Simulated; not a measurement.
**GeH3O (doublet): inputs that go wrong at a displaced geometry (v2)**

3 inputs are run for GeH3O (doublet) as typed; the log has to tell whether the result can be used and what must change.

Method: the settings change from run to run; program: unnamed code, Gaussian basis.

16 further runs of the same task are left out: 1 for a known fault of the program, 3 that didn't finish, 12 set aside as unsound or not needed.

### Step 1. What is computed

The geometry is a PBE0/def2-TZVP stationary point (not a proven minimum) with its atoms shifted at random (size 0.100 Å). No spin-orbit coupling is included. 

5 atoms, charge 0, spin multiplicity 2.

Atoms are counted from 1 here; the program's logs count them from 0.

Bond lengths: Ge1–O2 1.793 Å, Ge1–H3 1.452 Å, Ge1–H4 1.482 Å, Ge1–H5 1.644 Å. Angles: O2–Ge1–H3 108.5°, O2–Ge1–H4 108.3°, O2–Ge1–H5 102.8°, H3–Ge1–H4 112.9°, H3–Ge1–H5 113.6°, H4–Ge1–H5 110.1°.

Geometry (Å):

```xyz
5
GeH3O
Ge    0.0326    0.0008    0.2969
O    -0.1495    0.0091   -1.4863
H     1.4490   -0.0232    0.6159
H    -0.6607    1.1916    0.8415
H    -0.7635   -1.3680    0.7386
```

### Step 2. Try 1

File in.yaml:

```yaml
crystal:
  periodic: [false, false, false]
  atoms:
    - {symbol: Ge, position_ang: [0.032591, 0.000758, 0.296907]}
    - {symbol: O, position_ang: [-0.149527, 0.009130, -1.486347]}
    - {symbol: H, position_ang: [1.448981, -0.023178, 0.615879]}
    - {symbol: H, position_ang: [-0.660680, 1.191613, 0.841458]}
    - {symbol: H, position_ang: [-0.763547, -1.367974, 0.738575]}
basis:
  gaussian: {orbitals: cc-pVDZ}
magnetization: {spin_polarized: false, initial_magnetization: 1}
correlation: {method: sc_nevpt2, electrons: outside_noble_gas, active_space: {window: {electrons: 1, orbitals: 7}}}
output: {forces: true}
```

The run is started by

```bash
$ dft run in.yaml --threads 1 --pin off --events-out ev --progress --plain --max-ram 2393MiB
```

The program printed:

```text
Functional definition: HF
  name "HF"
  cite "Fock, Z. Phys. 61, 126 (1930) doi:10.1007/BF01340294"
  parent pbe
  exchange = exact_x
  correlation = 0
584 factors; integrals over basis functions are off by at most 1.0e-3 eV
mean field evaluation 1: about -58547.6256 eV, gradient 4.1e1 eV
mean field evaluation 2: about -58547.6293 eV, gradient 4.1e1 eV
mean field evaluation 4: about -58554.9520 eV, gradient 1.1e1 eV
mean field evaluation 8: about -58555.8737 eV, gradient 4.2e-1 eV
mean field evaluation 16: about -58555.8766 eV, gradient 6.5e-6 eV
mean field evaluation 32: about -58555.8752 eV, gradient 2.3e-2 eV
mean field evaluation 64: about -58555.8530 eV, gradient 1.4e-1 eV
mean field evaluation 96: about -58555.8766 eV, gradient 1.3e-4 eV
mean field -58555.87663447 eV, -2151.8887757182 hartree, gradient 1.6e-6 eV, S^2 0.750000; 6 other end points of the search recorded, 0 dependent functions left out
reference -58555.87663447 eV, -2151.8887757182 hartree; 22, 21 occupied and 34, 35 virtual orbitals, 584 factors
state -58555.87663447 eV, -2151.8887757182 hartree
state -58555.87663447 eV, -2151.8887757182 hartree; corrected -58562.46986839 eV, -2152.1310725956 hartree
WARN: 6 active orbitals are nearly empty or full. The corrections depend on them more than the energy does, and are more stable in an active space without them
the calculation of the forces begins
Error: an active orbital is full or empty, and SC-NEVPT2 has no forces then: leave it out of the active space
```

It took 5 s on 1 thread of Intel Xeon 6975P-C, shared host.

What is wrong: The run stopped with an error. It says: «an active orbital is full or empty, and SC-NEVPT2 has no forces then: leave it out of the active space». Cure: drop the forces, or choose an active space whose orbitals are all partly filled.

### Step 3. Try 2

File in.yaml:

```yaml
crystal:
  periodic: [false, false, false]
  atoms:
    - {symbol: Ge, position_ang: [0.032591, 0.000758, 0.296907]}
    - {symbol: O, position_ang: [-0.149527, 0.009130, -1.486347]}
    - {symbol: H, position_ang: [1.448981, -0.023178, 0.615879]}
    - {symbol: H, position_ang: [-0.660680, 1.191613, 0.841458]}
    - {symbol: H, position_ang: [-0.763547, -1.367974, 0.738575]}
basis:
  gaussian: {orbitals: cc-pVDZ}
magnetization: {spin_polarized: false, initial_magnetization: 1}
hamiltonian: {xc: r2scan}
correlation: {active_space: {window: {electrons: 3, orbitals: 3}}}
scf: {omitted_lower_state_checks: [cluster_reference]}
```

The command is unchanged.

The program printed:

```text
Error: invalid value for `correlation.active_space`: it starts from restricted Hartree–Fock orbitals; set hamiltonian.xc: hf without magnetization.spin_polarized
```

Run time: 0.03 s. Hardware: 1 thread of Intel Xeon 6975P-C, shared host.

**Diagnosis.** The run was refused. An active space is asked on a functional's orbitals. Cure: start from Hartree-Fock.

### Step 4. Try 3

File in.yaml:

```yaml
crystal:
  periodic: [false, false, false]
  atoms:
    - {symbol: Ge, position_ang: [0.032591, 0.000758, 0.296907]}
    - {symbol: O, position_ang: [-0.149527, 0.009130, -1.486347]}
    - {symbol: H, position_ang: [1.448981, -0.023178, 0.615879]}
    - {symbol: H, position_ang: [-0.660680, 1.191613, 0.841458]}
    - {symbol: H, position_ang: [-0.763547, -1.367974, 0.738575]}
basis:
  gaussian: {orbitals: cc-pVDZ}
magnetization: {spin_polarized: false, initial_magnetization: 1}
hamiltonian: {xc: {name: r2SCAN}, pseudopotentials: {relativity: none}}
correlation: {method: ccsd_t, frozen_orbitals: {Ge: 20}}
scf: {lower_state_search: full}
```

The command is unchanged.

The program printed:

```text
Functional definition: r2SCAN
  name "r2SCAN"
  cite "Furness, Kaplan, Ning, Perdew & Sun, J. Phys. Chem. Lett. 11, 8208 (2020) doi:10.1021/acs.jpclett.0c02405"
  cite "Furness, Kaplan, Ning, Perdew & Sun, J. Phys. Chem. Lett. 11, 9248 (2020) doi:10.1021/acs.jpclett.0c03077"
  parent r2scan
  parameter k0 = 0.174
  parameter k1 = 0.065
  parameter a1 = 4.9479
  exchange = r2scan_x(k0 = k0, k1 = k1, a1 = a1)
  correlation = r2scan_c
Error: "frozen_orbitals" has no count for O
```

It took 0.18 s on 1 thread of Intel Xeon 6975P-C, shared host.

Diagnosis: The run was refused. The frozen-orbital counts are incomplete or too large. Fix: leave frozen_orbitals out, or give each element a count that its core has.

### Step 5. How the runs ended

| try | level | ended | cause | time |
| --- | --- | --- | --- | --- |
| 1 | NEVPT2(1,7)/cc-pVDZ | stopped by an error | an active orbital is full or empty, and SC-NEVPT2 has no forces then: leave it out of the active space | 5 s |
| 2 | CASSCF(3,3)/cc-pVDZ | refused | an active space is asked on a functional's orbitals | 0.03 s |
| 3 | CCSD(T)/cc-pVDZ | refused | the frozen-orbital counts are incomplete or too large | 0.18 s |

1 stopped by an error, 2 refused.
